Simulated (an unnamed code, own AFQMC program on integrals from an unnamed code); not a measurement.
# NbSiH₃ (singlet): AFQMC on the coupled-cluster ladder at distance Si2–H3 = 2.088 Å, def2-SVP

Aim: compute NbSiH₃ (singlet) with auxiliary-field quantum Monte Carlo on the same integrals as coupled cluster, and set the energies side by side.

Method: def2-SVP, frozen cores; program: unnamed code, Gaussian basis, and an in-house AFQMC program on its integrals; all values are calculated.

The runs, in order: PBE (unrestricted); CCSD(T) on RHF; r2SCAN (unrestricted); CCSDT(Q) on RHF; PBE0 (unrestricted); B3LYP (unrestricted); wB97M-V (unrestricted); B2PLYP (unrestricted); Phaseless AFQMC, CISD trial on RHF; UHF; CCSDT(Q) on UHF; Phaseless AFQMC, CISD trial on UHF.

5 further runs of the same task are left out: 3 for a known fault of the program, 2 that didn't finish.

**1. The geometry**

The geometry derives from a PBE0/def2-TZVP stationary point (not a proven minimum). One bond is set to the value named and the two fragments are kept rigid. No spin-orbit coupling is included. Elements past krypton take def2 core potentials.

5 atoms, charge 0, spin multiplicity 1.

Atoms are counted from 1 here; the program's logs count them from 0.

Bond lengths: Nb1–Si2 2.308 Å, Nb1–H4 1.866 Å, Si2–H4 1.679 Å, Si2–H5 1.505 Å. Angles: Si2–Nb1–H4 45.9°, Nb1–Si2–H4 53.0°, Nb1–Si2–H5 128.2°, H4–Si2–H5 107.1°, Nb1–H4–Si2 81.0°.

Geometry (Å):

```
Nb   -0.0002   -0.0037    0.5889
Si   -0.0534   -0.0037   -1.7181
H     0.1211    1.6239   -3.0143
H     1.3105   -0.0037   -0.7395
H     0.0723   -1.1765   -2.6521
```

**2. PBE (unrestricted)**

Contents of in.yaml:

```yaml
crystal:
  periodic: [false, false, false]
  atoms:
    - {symbol: Nb, position_ang: [-0.000167, -0.003696, 0.588884]}
    - {symbol: Si, position_ang: [-0.053422, -0.003696, -1.718118]}
    - {symbol: H, position_ang: [0.121102, 1.623926, -3.014317]}
    - {symbol: H, position_ang: [1.310545, -0.003696, -0.739504]}
    - {symbol: H, position_ang: [0.072338, -1.176541, -2.652144]}
basis:
  gaussian: {orbitals: def2-SVP}
magnetization: {spin_polarized: true, initial_magnetization: 0}
hamiltonian: {xc: {name: PBE}}
output: {orbitals: {seedname: orbitals}}
```

On the command line:

```console
$ dft run in.yaml --threads 1 --pin off --events-out ev --progress --plain --max-ram 5120MiB --backend cpu
```

Output:

```text
Functional definition: PBE
  name "PBE"
  cite "Perdew, Burke & Ernzerhof, Phys. Rev. Lett. 77, 3865 (1996) doi:10.1103/PhysRevLett.77.3865"
  parent pbe
  parameter kappa = 0.804
  parameter beta = 0.06672455060314922
  exchange = pbe_x(kappa = kappa, mu = beta*pi^2/3)
  correlation = pbe_c(beta = beta)
647 factors; their error is unknown
mean field evaluation 1: about -9459.6811 eV, gradient 2.4e1 eV
mean field evaluation 2: about -9432.1471 eV, gradient 5.9e1 eV
mean field evaluation 4: about -9462.3835 eV, gradient 1.5e1 eV
mean field evaluation 8: about -9463.8958 eV, gradient 3.0e0 eV
mean field evaluation 16: about -9463.1843 eV, gradient 5.5e0 eV
mean field evaluation 32: about -9464.7079 eV, gradient 2.5e-5 eV
mean field evaluation 64: about -9462.4309 eV, gradient 6.3e0 eV
mean field evaluation 96: about -9464.1452 eV, gradient 1.5e0 eV
mean field evaluation 128: about -9464.6861 eV, gradient 1.0e-1 eV
mean field -9464.70786991 eV, -347.8215988099 hartree, gradient 2.5e-6 eV, S^2 1.651085; 10 other end points of the search recorded, 0 dependent functions left out
reference -9464.70791319 eV, -347.8216004005 hartree; 15, 15 occupied and 49, 49 virtual orbitals, 647 factors
Total energy: -9464.70791319 eV, -347.8216004005 hartree
```

Run time: 15 s. Hardware: 1 thread of AMD EPYC 7R13 (Zen 3), shared host; peak memory 1.6 GiB.

From the report: ⟨S²⟩ of the determinant 1.651 (pure singlet: 0.00). The determinant is far from a pure spin state, so its energy mixes those of several spin states (harmless only where they are near-degenerate, as at dissociation).

**3. CCSD(T) on RHF**

in.yaml, as its differences from that of step 2:

```diff
@@ -10,4 +10,3 @@
   gaussian: {orbitals: def2-SVP}
-magnetization: {spin_polarized: true, initial_magnetization: 0}
-hamiltonian: {xc: {name: PBE}}
-output: {orbitals: {seedname: orbitals}}
+magnetization: {spin_polarized: false}
+correlation: {method: ccsd_t, electrons: outside_noble_gas, hamiltonian_folder: ham}
```

On the command line:

```console
$ dft run in.yaml --threads 1 --pin off --events-out ev --progress --plain --max-ram 15360MiB --backend cuda --devices 0, --max-vram 18GiB
```

Output, shortened:

```text
Functional definition: HF
  name "HF"
  cite "Fock, Z. Phys. 61, 126 (1930) doi:10.1007/BF01340294"
  parent pbe
[...]
652 factors; integrals over basis functions are off by at most 1.1e-3 eV
[...]
mean field -9434.53993575 eV, -346.7129476780 hartree, gradient 2.0e-6 eV, S^2 0.000000; 17 other end points of the search recorded, 0 dependent functions left out; unrestricted orbitals would lower it
determinant -9434.53993575 eV, -346.7129476780 hartree, with singles and doubles -9441.50974886 eV, -346.9690835855 hartree
determinant -9434.00603182 eV, -346.6933270705 hartree, with singles and doubles -9440.88130050 eV, -346.9459885341 hartree
determinant -9433.86858077 eV, -346.6882758375 hartree, with singles and doubles -9440.60644897 eV, -346.9358879267 hartree
determinant -9433.58438053 eV, -346.6778316713 hartree, with singles and doubles -9440.44607198 eV, -346.9299941812 hartree
determinant -9431.81230432 eV, -346.6127090719 hartree, with singles and doubles -9438.56346554 eV, -346.8608096705 hartree
[...]
unrestricted determinant -9435.63659066 eV, -346.7532490024 hartree, S^2 1.8305
9 core orbitals not correlated: weight in the atoms' cores, before any rotation towards them, 0.998 or more for the frozen orbitals, at most 0.001 for the correlated occupied ones
reference -9434.53993575 eV, -346.7129476780 hartree; 6, 6 occupied and 49, 49 virtual orbitals, 652 factors
second order -5.80891195 eV of doubles, -0.00000000 eV of singles
cycle   1  -6.97552133 eV  change   -5.7e-3 eV  update   1.7e-2
[...]
cycle  28  -7.03971657 eV  change    7.6e-6 eV  update   4.6e-6
perturbative correction -0.44447225 eV, -0.0163340539 hartree
Total energy: -9442.02412457 eV, -346.9879865441 hartree
```

Wall time 22 s (1 × NVIDIA H100 80GB HBM3 with 1 thread of AMD EPYC 7R13 (Zen 3), shared host); peak host memory 1.6 GiB.

From the report: correlation -7.4842 eV; T1 0.107; largest double amplitude 0.14.

This run also writes the integrals to the folder ham.

**4. r2SCAN (unrestricted)**

in.yaml, as its differences from that of step 3:

```diff
@@ -10,3 +10,3 @@
   gaussian: {orbitals: def2-SVP}
-magnetization: {spin_polarized: false}
-correlation: {method: ccsd_t, electrons: outside_noble_gas, hamiltonian_folder: ham}
+magnetization: {spin_polarized: true, initial_magnetization: 0}
+hamiltonian: {xc: {name: r2SCAN}}
```

On the command line:

```console
$ dft run in.yaml --threads 1 --pin off --events-out ev --progress --plain --max-ram 5120MiB --backend cpu
```

Output, shortened:

```text
Functional definition: r2SCAN
  name "r2SCAN"
  cite "Furness, Kaplan, Ning, Perdew & Sun, J. Phys. Chem. Lett. 11, 8208 (2020) doi:10.1021/acs.jpclett.0c02405"
  cite "Furness, Kaplan, Ning, Perdew & Sun, J. Phys. Chem. Lett. 11, 9248 (2020) doi:10.1021/acs.jpclett.0c03077"
  parent r2scan
[...]
647 factors; their error is unknown
[...]
mean field -9468.37271741 eV, -347.9562794711 hartree, gradient 4.3e-6 eV, S^2 1.769677; 11 other end points of the search recorded, 0 dependent functions left out
reference -9468.37274126 eV, -347.9562803477 hartree; 15, 15 occupied and 49, 49 virtual orbitals, 647 factors
Total energy: -9468.37274126 eV, -347.9562803477 hartree
```

It took 33 s on 1 thread of AMD EPYC 7R13 (Zen 3), shared host; peak memory 1.6 GiB.

From the report: ⟨S²⟩ of the determinant 1.770 (pure singlet: 0.00). The determinant is far from a pure spin state, so its energy mixes those of several spin states (harmless only where they are near-degenerate, as at dissociation).

**5. CCSDT(Q) on RHF**

in.yaml, as its differences from that of step 4:

```diff
@@ -10,3 +10,3 @@
   gaussian: {orbitals: def2-SVP}
-magnetization: {spin_polarized: true, initial_magnetization: 0}
-hamiltonian: {xc: {name: r2SCAN}}
+magnetization: {spin_polarized: false}
+correlation: {method: ccsdt_q, electrons: outside_noble_gas}
```

On the command line:

```console
$ dft run in.yaml --threads 1 --pin off --events-out ev --progress --plain --max-ram 15360MiB --backend cuda --devices 0, --max-vram 18GiB
```

Output, shortened:

```text
Functional definition: HF
  name "HF"
  cite "Fock, Z. Phys. 61, 126 (1930) doi:10.1007/BF01340294"
  parent pbe
[...]
1114 factors; integrals over basis functions are off by at most 2.4e-7 eV
[...]
mean field -9434.53996755 eV, -346.7129488466 hartree, gradient 1.7e-6 eV, S^2 0.000000; 17 other end points of the search recorded, 0 dependent functions left out; unrestricted orbitals would lower it
[...]
determinant -9434.53996755 eV, -346.7129488466 hartree, with singles and doubles -9441.50976985 eV, -346.9690843567 hartree
determinant -9434.00605891 eV, -346.6933280660 hartree, with singles and doubles -9440.88132531 eV, -346.9459894461 hartree
determinant -9433.86861237 eV, -346.6882769987 hartree, with singles and doubles -9440.60647705 eV, -346.9358889588 hartree
determinant -9433.58441724 eV, -346.6778330203 hartree, with singles and doubles -9440.44610198 eV, -346.9299952834 hartree
determinant -9431.81233596 eV, -346.6127102344 hartree, with singles and doubles -9438.56318992 eV, -346.8607995418 hartree
[...]
unrestricted determinant -9435.63662470 eV, -346.7532502535 hartree, S^2 1.8306
9 core orbitals not correlated: weight in the atoms' cores, before any rotation towards them, 0.998 or more for the frozen orbitals, at most 0.001 for the correlated occupied ones
reference -9434.53996755 eV, -346.7129488466 hartree; 6, 6 occupied and 49, 49 virtual orbitals, 1114 factors
second order -5.80893854 eV of doubles, -0.00000000 eV of singles
cycle   1  -6.35514941 eV  change   -5.5e-1 eV  update   1.4e-1
[...]
cycle  56  -7.57125740 eV  change    1.9e-8 eV  update   3.8e-7
perturbative correction -0.09106346 eV, -0.0033465206 hartree
Total energy: -9442.20228842 eV, -346.9945339447 hartree
```

Wall time 27 s (1 × NVIDIA H100 80GB HBM3 with 1 thread of AMD EPYC 7R13 (Zen 3), shared host); peak host memory 1.6 GiB.

From the report: correlation -7.6623 eV; T1 0.129; largest double amplitude 0.24.

**6. PBE0 (unrestricted)**

in.yaml, as its differences from that of step 5:

```diff
@@ -10,3 +10,4 @@
   gaussian: {orbitals: def2-SVP}
-magnetization: {spin_polarized: false}
-correlation: {method: ccsdt_q, electrons: outside_noble_gas}
+magnetization: {spin_polarized: true, initial_magnetization: 0}
+hamiltonian: {xc: {name: PBE0}}
+output: {orbitals: {seedname: orbitals}}
```

On the command line:

```console
$ dft run in.yaml --threads 1 --pin off --events-out ev --progress --plain --max-ram 5120MiB --backend cpu
```

Output, shortened:

```text
Functional definition: PBE0
  name "PBE0"
  cite "Adamo & Barone, J. Chem. Phys. 110, 6158 (1999) doi:10.1063/1.478522"
  cite "Perdew, Burke & Ernzerhof, Phys. Rev. Lett. 77, 3865 (1996) doi:10.1103/PhysRevLett.77.3865"
  parent pbe
[...]
652 factors; integrals over basis functions are off by at most 1.1e-3 eV
[...]
mean field -9464.54328685 eV, -347.8155504939 hartree, gradient 6.0e-6 eV, S^2 1.677906; 13 other end points of the search recorded, 0 dependent functions left out
reference -9464.54331933 eV, -347.8155516876 hartree; 15, 15 occupied and 49, 49 virtual orbitals, 652 factors
Total energy: -9464.54331933 eV, -347.8155516876 hartree
```

Run time: 19 s. Hardware: 1 thread of AMD EPYC 7R13 (Zen 3), shared host; peak memory 1.6 GiB.

From the report: ⟨S²⟩ of the determinant 1.678 (pure singlet: 0.00). The determinant is far from a pure spin state, so its energy mixes those of several spin states (harmless only where they are near-degenerate, as at dissociation).

**7. B3LYP (unrestricted)**

in.yaml, as its differences from that of step 6:

```diff
@@ -11,3 +11,2 @@
 magnetization: {spin_polarized: true, initial_magnetization: 0}
-hamiltonian: {xc: {name: PBE0}}
-output: {orbitals: {seedname: orbitals}}
+hamiltonian: {xc: {name: B3LYP}}
```

Launched as before.

Output, shortened:

```text
Functional definition: B3LYP
  name "B3LYP"
  cite "Stephens, Devlin, Chabalowski & Frisch, J. Phys. Chem. 98, 11623 (1994) doi:10.1021/j100096a001"
  cite "Becke, Phys. Rev. A 38, 3098 (1988) doi:10.1103/PhysRevA.38.3098"
  cite "Lee, Yang & Parr, Phys. Rev. B 37, 785 (1988) doi:10.1103/PhysRevB.37.785"
  cite "Vosko, Wilk & Nusair, Can. J. Phys. 58, 1200 (1980) doi:10.1139/p80-159"
[...]
652 factors; integrals over basis functions are off by at most 1.1e-3 eV
[...]
mean field -9469.42870237 eV, -347.9950862028 hartree, gradient 9.3e-6 eV, S^2 1.615950; 13 other end points of the search recorded, 0 dependent functions left out
reference -9469.42894059 eV, -347.9950949572 hartree; 15, 15 occupied and 49, 49 virtual orbitals, 652 factors
Total energy: -9469.42894059 eV, -347.9950949572 hartree
```

Run time: 21 s. Hardware: 1 thread of AMD EPYC 7R13 (Zen 3), shared host; peak memory 1.6 GiB.

From the report: ⟨S²⟩ of the determinant 1.616 (pure singlet: 0.00). The determinant is far from a pure spin state, so its energy mixes those of several spin states (harmless only where they are near-degenerate, as at dissociation).

**8. wB97M-V (unrestricted)**

in.yaml, as its differences from that of step 7:

```diff
@@ -11,2 +11,3 @@
 magnetization: {spin_polarized: true, initial_magnetization: 0}
-hamiltonian: {xc: {name: B3LYP}}
+hamiltonian: {xc: {name: wB97M-V}}
+output: {orbitals: {seedname: orbitals}}
```

Same command.

Output, shortened:

```text
Functional definition: wB97M-V
  name "wB97M-V"
  cite "Mardirossian & Head-Gordon, J. Chem. Phys. 144, 214110 (2016) doi:10.1063/1.4952647"
  cite "Becke, J. Chem. Phys. 107, 8554 (1997) doi:10.1063/1.475007"
  cite "Vydrov & Van Voorhis, J. Chem. Phys. 133, 244103 (2010) doi:10.1063/1.3521275"
  # Of w^i u^j: cxij and so on, Table III.
[...]
  gx(w, u) = 1 - cx + cx01*u + cx10*w
  gss(w, u) = css00 + css04*u^4 + css10*w + css20*w^2 + css43*w^4*u^3
  gos(w, u) = cos00 + cos10*w + (cos20 + cos21*u)*w^2 + (cos60 + cos61*u)*w^6
[...]
      + integral(e_c_pw_mod_opposite_spin*gos(b97_w_opposite, b97_u_opposite)) + vv10(b, c)
652 factors; integrals over basis functions are off by at most 1.1e-3 eV
218 factors; integrals over basis functions are off by at most 1.7e-5 eV
[...]
mean field -9464.61418933 eV, -347.8181561120 hartree, gradient 5.7e-6 eV, S^2 1.396341; 13 other end points of the search recorded, 0 dependent functions left out
reference -9464.61423842 eV, -347.8181579161 hartree; 15, 15 occupied and 49, 49 virtual orbitals, 652 factors
Total energy: -9464.61423842 eV, -347.8181579161 hartree
```

Wall time 96 s (1 thread of AMD EPYC 7R13 (Zen 3), shared host); peak memory 1.6 GiB.

From the report: ⟨S²⟩ of the determinant 1.396 (pure singlet: 0.00). The determinant is far from a pure spin state, so its energy mixes those of several spin states (harmless only where they are near-degenerate, as at dissociation).

**9. B2PLYP (unrestricted)**

in.yaml, as its differences from that of step 8:

```diff
@@ -11,3 +11,3 @@
 magnetization: {spin_polarized: true, initial_magnetization: 0}
-hamiltonian: {xc: {name: wB97M-V}}
-output: {orbitals: {seedname: orbitals}}
+hamiltonian: {xc: {name: B2PLYP}}
+correlation: {electrons: outside_noble_gas}
```

The command is unchanged.

Output, shortened:

```text
Functional definition: B2PLYP
  name "B2PLYP"
  cite "Grimme, J. Chem. Phys. 124, 034108 (2006) doi:10.1063/1.2148954"
  cite "Becke, Phys. Rev. A 38, 3098 (1988) doi:10.1103/PhysRevA.38.3098"
  cite "Lee, Yang & Parr, Phys. Rev. B 37, 785 (1988) doi:10.1103/PhysRevB.37.785"
[...]
652 factors; integrals over basis functions are off by at most 1.1e-3 eV
[...]
mean field -9457.53901743 eV, -347.5581483404 hartree, gradient 8.6e-6 eV, S^2 1.685471; 10 other end points of the search recorded, 0 dependent functions left out
9 core orbitals not correlated: weight in the atoms' cores, before any rotation towards them, 0.999 or more for the frozen orbitals, at most 0.001 for the correlated occupied ones
reference -9457.53916779 eV, -347.5581538658 hartree; 6, 6 occupied and 49, 49 virtual orbitals, 652 factors
second order -7.29480139 eV of doubles, -0.00000000 eV of singles
Total energy: -9459.50876416 eV, -347.6305351976 hartree
```

It took 18 s on 1 thread of AMD EPYC 7R13 (Zen 3), shared host; peak memory 1.6 GiB.

From the report: ⟨S²⟩ of the determinant 1.685 (pure singlet: 0.00). The determinant is far from a pure spin state, so its energy mixes those of several spin states (harmless only where they are near-degenerate, as at dissociation).

**10. Phaseless AFQMC, CISD trial on RHF**

It reads the integrals that the CCSD(T) run on this determinant wrote.

On the command line:

```console
$ afqmc ham --method phaseless --trial cisd --walkers 4000 --populations 20 --least-time 60 --time-step 0.005 --steps-per-block 50 --equilibration-blocks 40 --max-blocks 4000 --target-error 0.00042 --factor-cut 1e-05 --seed 431 --release-times 0.24,0.6,1.2,2,3,4.2 --release-step 0.04 --release-every 3 --taylor-order 6
```

Output:

```text
orbitals 55  electrons 6 6  factors 466 of 652
reference energy -346.71294768 Eh
CCSD correlation -0.25870507 Eh in 33 cycles, weight of the determinant in the CISD state 0.6354
energy of the start -346.971654 Eh
 block  time / (1/Eh)  mean weight  energy / Eh
     1     0.250  0.9999  -346.966277
     2     0.500  0.9996  -346.967089
     3     0.750  0.9999  -346.969088
     4     1.000  1.0002  -346.971677
     5     1.250  1.0000  -346.973709
     6     1.500  1.0002  -346.975527
     7     1.750  1.0001  -346.977416
     8     2.000  0.9998  -346.978026
     9     2.250  1.0001  -346.978965
    10     2.500  0.9997  -346.980094
    13     3.250  0.9997  -346.982323
    19     4.750  1.0004  -346.984444
    25     6.250  0.9999  -346.985864
    31     7.750  0.9999  -346.986820
    37     9.250  0.9999  -346.986564
    43    10.750  0.9998  -346.988298
    49    12.250  0.9994  -346.988022
    55    13.750  1.0002  -346.985911
    61    15.250  1.0000  -346.986461
    67    16.750  1.0002  -346.989202
    73    18.250  0.9999  -346.988542
    79    19.750  1.0001  -346.990711
    85    21.250  1.0003  -346.988880
    91    22.750  0.9995  -346.991010
    97    24.250  1.0001  -346.989104
   103    25.750  1.0002  -346.990218
   109    27.250  1.0000  -346.989362
   115    28.750  1.0000  -346.989903
   121    30.250  1.0002  -346.990240
   127    31.750  1.0002  -346.988213
   133    33.250  0.9999  -346.989232
   139    34.750  0.9999  -346.987224
   145    36.250  1.0003  -346.986920
   151    37.750  1.0000  -346.986104
   157    39.250  0.9997  -346.989144
   163    40.750  0.9999  -346.989765
   169    42.250  1.0004  -346.989492
   175    43.750  1.0001  -346.991364
   181    45.250  0.9999  -346.992113
   187    46.750  1.0002  -346.987328
   193    48.250  1.0002  -346.992636
   199    49.750  0.9996  -346.991916
   205    51.250  0.9999  -346.989494
   211    52.750  1.0003  -346.987665
   217    54.250  1.0002  -346.992634
   223    55.750  1.0001  -346.990381
   229    57.250  0.9993  -346.989173
   235    58.750  1.0001  -346.987997
   241    60.250  0.9995  -346.988491
   247    61.750  1.0001  -346.987832
   253    63.250  1.0001  -346.989261
   259    64.750  0.9998  -346.987118
   265    66.250  1.0000  -346.989803
   271    67.750  1.0000  -346.988771
error from the spread of 20 populations
released: time / (1/Eh)  energy / Eh  error  mean overlap
  0.24  -346.989500  0.000213  0.9999
  0.60  -346.990082  0.000223  0.9996
  1.20  -346.990762  0.000238  1.0000
  2.00  -346.991216  0.000331  1.0017
  3.00  -346.991415  0.000660  0.9931
  4.20  -346.991957  0.001036  0.9985
energy -346.988835 +/- 0.000233 Eh
```

Energy -9442.0472 ± 0.0063 eV. Caveats: constraint bias not in the error.

**11. UHF**

in.yaml, as its differences from that of step 9:

```diff
@@ -11,3 +11,3 @@
 magnetization: {spin_polarized: true, initial_magnetization: 0}
-hamiltonian: {xc: {name: B2PLYP}}
-correlation: {electrons: outside_noble_gas}
+hamiltonian: {xc: hf}
+output: {orbitals: {seedname: orbitals}}
```

On the command line:

```console
$ dft run in.yaml --threads 1 --pin off --events-out ev --progress --plain --max-ram 15360MiB --backend cuda --devices 0, --max-vram 18GiB
```

Output, shortened:

```text
Functional definition: HF
  name "HF"
  cite "Fock, Z. Phys. 61, 126 (1930) doi:10.1007/BF01340294"
  parent pbe
[...]
652 factors; integrals over basis functions are off by at most 1.1e-3 eV
[...]
mean field -9435.63659066 eV, -346.7532490024 hartree, gradient 3.9e-6 eV, S^2 1.830548; 11 other end points of the search recorded, 0 dependent functions left out
reference -9435.63659066 eV, -346.7532490024 hartree; 15, 15 occupied and 49, 49 virtual orbitals, 652 factors
Total energy: -9435.63659066 eV, -346.7532490024 hartree
```

Run time: 21 s. Hardware: 1 × NVIDIA H100 80GB HBM3 with 1 thread of AMD EPYC 7R13 (Zen 3), shared host; peak host memory 1.6 GiB.

From the report: ⟨S²⟩ of the determinant 1.831 (pure singlet: 0.00). The determinant is far from a pure spin state, so its energy mixes those of several spin states (harmless only where they are near-degenerate, as at dissociation).

[end of part 1 of 2]
